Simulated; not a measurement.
# CH6FGeNO: single points with varied inputs

How do the results and run time of CH6FGeNO respond when the settings are drawn wide?

Method: the settings change from run to run; program: unnamed code, Gaussian basis.

## 1. The relaxed structure

An earlier PBE0-D4 in a triple-zeta def2 set relaxation fixed the geometry.

11 atoms, charge 0, spin multiplicity 1.

Atoms are counted from 1 here; the program's logs count them from 0.

Bond lengths: N1–Ge2 1.823 Å, N1–H6 1.009 Å, N1–H7 1.008 Å, Ge2–O3 1.780 Å, Ge2–C4 1.977 Å, Ge2–H8 1.538 Å, O3–H9 0.961 Å, C4–F5 1.392 Å, C4–H10 1.093 Å, C4–H11 1.094 Å. Angles: Ge2–N1–H6 115.0°, Ge2–N1–H7 117.9°, H6–N1–H7 110.8°, N1–Ge2–O3 108.3°, N1–Ge2–C4 106.3°, N1–Ge2–H8 115.1°, O3–Ge2–C4 110.1°, O3–Ge2–H8 104.2°, C4–Ge2–H8 112.8°, Ge2–O3–H9 110.3°, Ge2–C4–F5 109.6°, Ge2–C4–H10 110.6°, Ge2–C4–H11 111.3°, F5–C4–H10 108.4°, F5–C4–H11 108.0°, H10–C4–H11 108.9°.

## 2. wB97X-V/cc-pVTZ-DK

This run has multiplicity 3, atoms shaken by 0.15 Å.

in.yaml

```yaml
crystal:
  periodic: [false, false, false]
  atoms:
    - {symbol: N, position_ang: [-1.268623, 1.346958, 0.029539]}
    - {symbol: Ge, position_ang: [-0.451597, -0.547452, -0.566398]}
    - {symbol: O, position_ang: [0.217710, -0.176938, -2.094069]}
    - {symbol: C, position_ang: [0.826381, -1.042716, 0.826971]}
    - {symbol: F, position_ang: [1.275669, 0.280780, 1.806523]}
    - {symbol: H, position_ang: [-0.658672, 1.806900, 0.509472]}
    - {symbol: H, position_ang: [-1.964292, 1.445527, -0.324415]}
    - {symbol: H, position_ang: [-1.767269, -1.203853, -0.582496]}
    - {symbol: H, position_ang: [1.021190, 0.405712, -2.128606]}
    - {symbol: H, position_ang: [1.919709, -1.335290, 0.602862]}
    - {symbol: H, position_ang: [0.331918, -1.359745, 1.756608]}
basis:
  gaussian: {orbitals: cc-pVTZ-DK}
magnetization: {spin_polarized: true, initial_magnetization: 2}
hamiltonian: {xc: {name: wB97X-V}}
output: {forces: true}
```

Launch:

```sh
$ dft run in.yaml --threads 4 --pin off --events-out ev --progress --plain --max-ram 10444MiB
```

Log, cut to the lines that bear on the results:

```text
Functional definition: wB97X-V
  name "wB97X-V"
  cite "Mardirossian & Head-Gordon, Phys. Chem. Chem. Phys. 16, 9904 (2014) doi:10.1039/C3CP54374A"
  cite "Becke, J. Chem. Phys. 107, 8554 (1997) doi:10.1063/1.475007"
  cite "Vydrov & Van Voorhis, J. Chem. Phys. 133, 244103 (2010) doi:10.1063/1.3521275"
[...]
      + integral(e_c_pw_opposite_spin*poly(b97_u_opposite, cos0, cos1)) + vv10(b, c)
1419 factors; their error is unknown
317 factors; integrals over basis functions are off by at most 6.5e-6 eV
[...]
mean field -64493.08710645 eV, -2370.0772361775 hartree, gradient 1.2e-5 eV, S^2 2.007389; 2 other end points of the search recorded, 0 dependent functions left out
[...]
reference -64493.08710538 eV, -2370.0772361381 hartree; 35, 33 occupied and 212, 214 virtual orbitals, 1419 factors
Total energy: -64493.08710538 eV, -2370.0772361381 hartree
Relativity: scalar
Atom 0 at    -1.268623     1.346958     0.029539 Å, force    15.379049    -7.921392     5.265937 eV/Å
Atom 1 at    -0.451597    -0.547452    -0.566398 Å, force     2.806282    -2.068676     3.531228 eV/Å
Atom 2 at     0.217710    -0.176938    -2.094069 Å, force     1.412896     1.623165    -2.052217 eV/Å
Atom 3 at     0.826381    -1.042716     0.826971 Å, force     0.039105     0.412057    -0.691373 eV/Å
Atom 4 at     1.275669     0.280780     1.806523 Å, force     0.047546     1.145585    -0.224928 eV/Å
Atom 5 at    -0.658672     1.806900     0.509472 Å, force     4.041512     4.436651     3.985137 eV/Å
Atom 6 at    -1.964292     1.445527    -0.324415 Å, force   -19.501626     4.272395    -9.155874 eV/Å
Atom 7 at    -1.767269    -1.203853    -0.582496 Å, force    -0.932850    -0.150206    -0.330273 eV/Å
Atom 8 at     1.021190     0.405712    -2.128606 Å, force    -1.324353    -1.038143     0.319952 eV/Å
Atom 9 at     1.919709    -1.335290     0.602862 Å, force    -2.141749     0.270189     0.196542 eV/Å
Atom 10 at     0.331918    -1.359745     1.756608 Å, force     0.174189    -0.981625    -0.844131 eV/Å
Dipole moment:    -0.800367     0.623171    -0.518791 e Å
```

Run time: 26 s. Hardware: 4 threads of Arm Neoverse V2, shared host; peak memory 1.2 GiB.

Largest force 21.964 eV/Å, dipole 5.47 D, ⟨S²⟩ 2.007.

## 3. r2SCANh/aug-pcseg-2

Set apart from the defaults: coordinates scaled by 1.05.

in.yaml

```yaml
crystal:
  periodic: [false, false, false]
  atoms:
    - {symbol: N, position_ang: [-0.980779, 1.446107, -0.137483]}
    - {symbol: Ge, position_ang: [-0.425126, -0.355563, -0.465868]}
    - {symbol: O, position_ang: [0.445930, -0.407619, -2.118854]}
    - {symbol: C, position_ang: [0.900588, -0.843532, 1.055067]}
    - {symbol: F, position_ang: [1.395251, 0.378286, 1.685453]}
    - {symbol: H, position_ang: [-0.647887, 1.856558, 0.780923]}
    - {symbol: H, position_ang: [-1.994817, 1.691681, -0.313078]}
    - {symbol: H, position_ang: [-1.625172, -1.425973, -0.615959]}
    - {symbol: H, position_ang: [0.811287, 0.503885, -2.350496]}
    - {symbol: H, position_ang: [1.798417, -1.423846, 0.637681]}
    - {symbol: H, position_ang: [0.390874, -1.479729, 1.864246]}
basis:
  gaussian: {orbitals: aug-pcseg-2}
hamiltonian: {xc: {name: r2SCANh}}
output: {forces: true}
```

Launched as before.

Log, cut to the lines that bear on the results:

```text
Functional definition: r2SCANh
  name "r2SCANh"
  cite "Bursch, Neugebauer, Ehlert & Grimme, J. Chem. Phys. 156, 134105 (2022) doi:10.1063/5.0086040"
  cite "Furness, Kaplan, Ning, Perdew & Sun, J. Phys. Chem. Lett. 11, 8208 (2020) doi:10.1021/acs.jpclett.0c02405"
  cite "Furness, Kaplan, Ning, Perdew & Sun, J. Phys. Chem. Lett. 11, 9248 (2020) doi:10.1021/acs.jpclett.0c03077"
  parent r2scan
[...]
1593 factors; their error is unknown
[...]
mean field -63906.74386416 eV, -2348.5295194609 hartree, gradient 1.6e-5 eV, S^2 0.000000; 0 other end points of the search recorded, 0 dependent functions left out
[...]
reference -63906.74388843 eV, -2348.5295203528 hartree; 34, 34 occupied and 347, 347 virtual orbitals, 1593 factors
Total energy: -63906.74388843 eV, -2348.5295203528 hartree
Atom 0 at    -0.980779     1.446107    -0.137483 Å, force    -0.523901    -0.330508     0.778868 eV/Å
Atom 1 at    -0.425126    -0.355563    -0.465868 Å, force     0.271454     0.769379    -0.341086 eV/Å
Atom 2 at     0.445930    -0.407619    -2.118854 Å, force    -0.120927     1.888603     1.142683 eV/Å
Atom 3 at     0.900588    -0.843532     1.055067 Å, force     0.347615    -0.069941     0.301963 eV/Å
Atom 4 at     1.395251     0.378286     1.685453 Å, force    -0.737193    -1.738642    -0.920740 eV/Å
Atom 5 at    -0.647887     1.856558     0.780923 Å, force    -0.699205    -0.901679    -1.662745 eV/Å
Atom 6 at    -1.994817     1.691681    -0.313078 Å, force     1.886290    -0.581836     0.442692 eV/Å
Atom 7 at    -1.625172    -1.425973    -0.615959 Å, force     0.944287     0.812506     0.079269 eV/Å
Atom 8 at     0.811287     0.503885    -2.350496 Å, force    -0.853398    -1.921113     0.663793 eV/Å
Atom 9 at     1.798417    -1.423846     0.637681 Å, force    -1.263878     0.997669     0.647555 eV/Å
Atom 10 at     0.390874    -1.479729     1.864246 Å, force     0.748857     1.075561    -1.132253 eV/Å
Dipole moment:    -0.291530    -0.067622     0.237013 e Å
```

Run time: 18 s. Hardware: 4 threads of Arm Neoverse V2, shared host; peak memory 1.7 GiB.

Largest force 2.211 eV/Å, dipole 1.83 D.

## 4. wB97/ANO-RCC-VTZP

in.yaml

```yaml
crystal:
  periodic: [false, false, false]
  atoms:
    - {symbol: N, position_ang: [-0.934076, 1.377245, -0.130936]}
    - {symbol: Ge, position_ang: [-0.404882, -0.338632, -0.443684]}
    - {symbol: O, position_ang: [0.424695, -0.388209, -2.017956]}
    - {symbol: C, position_ang: [0.857703, -0.803363, 1.004825]}
    - {symbol: F, position_ang: [1.328810, 0.360272, 1.605193]}
    - {symbol: H, position_ang: [-0.617035, 1.768151, 0.743736]}
    - {symbol: H, position_ang: [-1.899826, 1.611125, -0.298170]}
    - {symbol: H, position_ang: [-1.547783, -1.358070, -0.586627]}
    - {symbol: H, position_ang: [0.772654, 0.479890, -2.238568]}
    - {symbol: H, position_ang: [1.712778, -1.356043, 0.607315]}
    - {symbol: H, position_ang: [0.372261, -1.409266, 1.775472]}
basis:
  gaussian: {orbitals: ANO-RCC-VTZP}
hamiltonian: {xc: {name: wB97}}
```

The command is unchanged.

Log, cut to the lines that bear on the results:

```text
Functional definition: wB97
  name "wB97"
  cite "Chai & Head-Gordon, J. Chem. Phys. 128, 084106 (2008) doi:10.1063/1.2834918"
  cite "Becke, J. Chem. Phys. 107, 8554 (1997) doi:10.1063/1.475007"
[...]
  # The coefficients of nought are those of the uniform gas.
[...]
      + integral(e_c_pw_opposite_spin*poly(b97_u_opposite, 1, cos1, cos2, cos3, cos4))
1678 factors; their error is unknown
561 factors; integrals over basis functions are off by at most 5.1e-5 eV
[...]
mean field -64514.27587569 eV, -2370.8559090849 hartree, gradient 3.1e-5 eV, S^2 0.000000; 0 other end points of the search recorded, 0 dependent functions left out
reference -64514.27585358 eV, -2370.8559082723 hartree; 34, 34 occupied and 213, 213 virtual orbitals, 1678 factors
Total energy: -64514.27585358 eV, -2370.8559082723 hartree
Relativity: scalar
```

It took 15 s on 4 threads of Arm Neoverse V2, shared host; peak memory 0.78 GiB.

## 5. BHLYP/aug-cc-pVTZ

Set apart from the defaults: atoms shaken by 0.08 Å, density fitting with cc-pVTZ-jkfit, the search for lower states set to full.

in.yaml

```yaml
crystal:
  periodic: [false, false, false]
  atoms:
    - {symbol: N, position_ang: [-0.984511, 1.434653, -0.199415]}
    - {symbol: Ge, position_ang: [-0.485023, -0.345678, -0.397929]}
    - {symbol: O, position_ang: [0.497405, -0.229488, -1.966796]}
    - {symbol: C, position_ang: [0.998869, -0.837142, 1.174865]}
    - {symbol: F, position_ang: [1.456499, 0.418495, 1.674149]}
    - {symbol: H, position_ang: [-0.743835, 1.650684, 0.913415]}
    - {symbol: H, position_ang: [-1.744662, 1.665164, -0.259144]}
    - {symbol: H, position_ang: [-1.551585, -1.328795, -0.632078]}
    - {symbol: H, position_ang: [0.787996, 0.374205, -2.273117]}
    - {symbol: H, position_ang: [1.711285, -1.473966, 0.649117]}
    - {symbol: H, position_ang: [0.377569, -1.351248, 1.656419]}
basis:
  gaussian: {orbitals: aug-cc-pVTZ, fitting: {mean_field: cc-pVTZ-jkfit}}
hamiltonian: {xc: {name: BHLYP}}
scf: {lower_state_search: full}
```

Same command.

Log:

```text
Functional definition: BHLYP
  name "BHLYP"
  cite "Becke, J. Chem. Phys. 98, 1372 (1993) doi:10.1063/1.464304"
  cite "Becke, Phys. Rev. A 38, 3098 (1988) doi:10.1103/PhysRevA.38.3098"
  cite "Lee, Yang & Parr, Phys. Rev. B 37, 785 (1988) doi:10.1103/PhysRevB.37.785"
  parameter a = 0.5
  exchange = (1 - a)*b88_x + a*exact_x
  correlation = lyp_c
703 factors; integrals over basis functions are off by at most 8.4e-1 eV
mean field evaluation 1: about -63889.5991 eV, gradient 8.5e1 eV
mean field evaluation 2: about -63889.6013 eV, gradient 8.5e1 eV
mean field evaluation 4: about -63901.7575 eV, gradient 8.9e0 eV
mean field evaluation 8: about -63901.9255 eV, gradient 8.2e-2 eV
mean field evaluation 16: about -63901.9256 eV, gradient 4.3e-5 eV
mean field -63901.92558139 eV, -2348.3524508354 hartree, gradient 4.2e-5 eV, S^2 0.000000; 0 other end points of the search recorded, 0 dependent functions left out
reference -63901.92579451 eV, -2348.3524586672 hartree; 34, 34 occupied and 347, 347 virtual orbitals, 703 factors
Total energy: -63901.92579451 eV, -2348.3524586672 hartree
```

It took 7 s on 4 threads of Arm Neoverse V2, shared host; peak memory 0.85 GiB.

## 6. PBE/aug-pcseg-2

Options: unrestricted orbitals, atoms shaken by 0.08 Å, density fitting with cc-pVTZ-jkfit, the search for lower states set to light.

in.yaml

```yaml
crystal:
  periodic: [false, false, false]
  atoms:
    - {symbol: N, position_ang: [-0.868354, 1.464518, -0.161373]}
    - {symbol: Ge, position_ang: [-0.470210, -0.347217, -0.453077]}
    - {symbol: O, position_ang: [0.415136, -0.252065, -1.999567]}
    - {symbol: C, position_ang: [0.817497, -0.689278, 0.994527]}
    - {symbol: F, position_ang: [1.425580, 0.283605, 1.621105]}
    - {symbol: H, position_ang: [-0.739851, 1.607165, 0.807157]}
    - {symbol: H, position_ang: [-1.960925, 1.688033, -0.422787]}
    - {symbol: H, position_ang: [-1.455156, -1.423552, -0.624284]}
    - {symbol: H, position_ang: [0.767729, 0.463531, -2.160680]}
    - {symbol: H, position_ang: [1.660259, -1.479189, 0.641780]}
    - {symbol: H, position_ang: [0.282955, -1.485377, 1.826255]}
basis:
  gaussian: {orbitals: aug-pcseg-2, fitting: {mean_field: cc-pVTZ-jkfit}}
magnetization: {spin_polarized: true, initial_magnetization: 0}
hamiltonian: {xc: {name: PBE}}
scf: {lower_state_search: light}
output: {forces: true}
```

Same command.

Log, cut to the lines that bear on the results:

```text
Functional definition: PBE
  name "PBE"
  cite "Perdew, Burke & Ernzerhof, Phys. Rev. Lett. 77, 3865 (1996) doi:10.1103/PhysRevLett.77.3865"
  parent pbe
[...]
703 factors; integrals over basis functions are off by at most 8.0e-1 eV
[...]
mean field -63893.75476154 eV, -2348.0521787443 hartree, gradient 3.1e-5 eV, S^2 0.000000; 0 other end points of the search recorded, 0 dependent functions left out
[...]
reference -63893.75483722 eV, -2348.0521815254 hartree; 34, 34 occupied and 347, 347 virtual orbitals, 703 factors
Total energy: -63893.75483722 eV, -2348.0521815254 hartree
Atom 0 at    -0.868354     1.464518    -0.161373 Å, force    -3.746043    -0.143861    -2.453143 eV/Å
Atom 1 at    -0.470210    -0.347217    -0.453077 Å, force     1.515241     1.969749     0.047897 eV/Å
Atom 2 at     0.415136    -0.252065    -1.999567 Å, force    -5.798809   -12.281268     2.098445 eV/Å
Atom 3 at     0.817497    -0.689278     0.994527 Å, force    -0.263531    -6.901215     0.550137 eV/Å
Atom 4 at     1.425580     0.283605     1.621105 Å, force     0.940267     2.627397     1.243294 eV/Å
Atom 5 at    -0.739851     1.607165     0.807157 Å, force    -0.090589     0.621953     1.686100 eV/Å
Atom 6 at    -1.960925     1.688033    -0.422787 Å, force     3.330903    -0.512227     0.990735 eV/Å
Atom 7 at    -1.455156    -1.423552    -0.624284 Å, force    -0.976610    -0.926493    -0.140366 eV/Å
Atom 8 at     0.767729     0.463531    -2.160680 Å, force     5.755328    11.889148    -2.501805 eV/Å
Atom 9 at     1.660259    -1.479189     0.641780 Å, force    -1.512822     1.563889     0.130439 eV/Å
Atom 10 at     0.282955    -1.485377     1.826255 Å, force     0.846668     2.092927    -1.651731 eV/Å
Dipole moment:    -0.380216    -0.075275     0.260195 e Å
```

It took 11 s on 4 threads of Arm Neoverse V2, shared host; peak memory 0.87 GiB.

Largest force 13.743 eV/Å, dipole 2.24 D, ⟨S²⟩ 0.000.

[end of part 1 of 2]
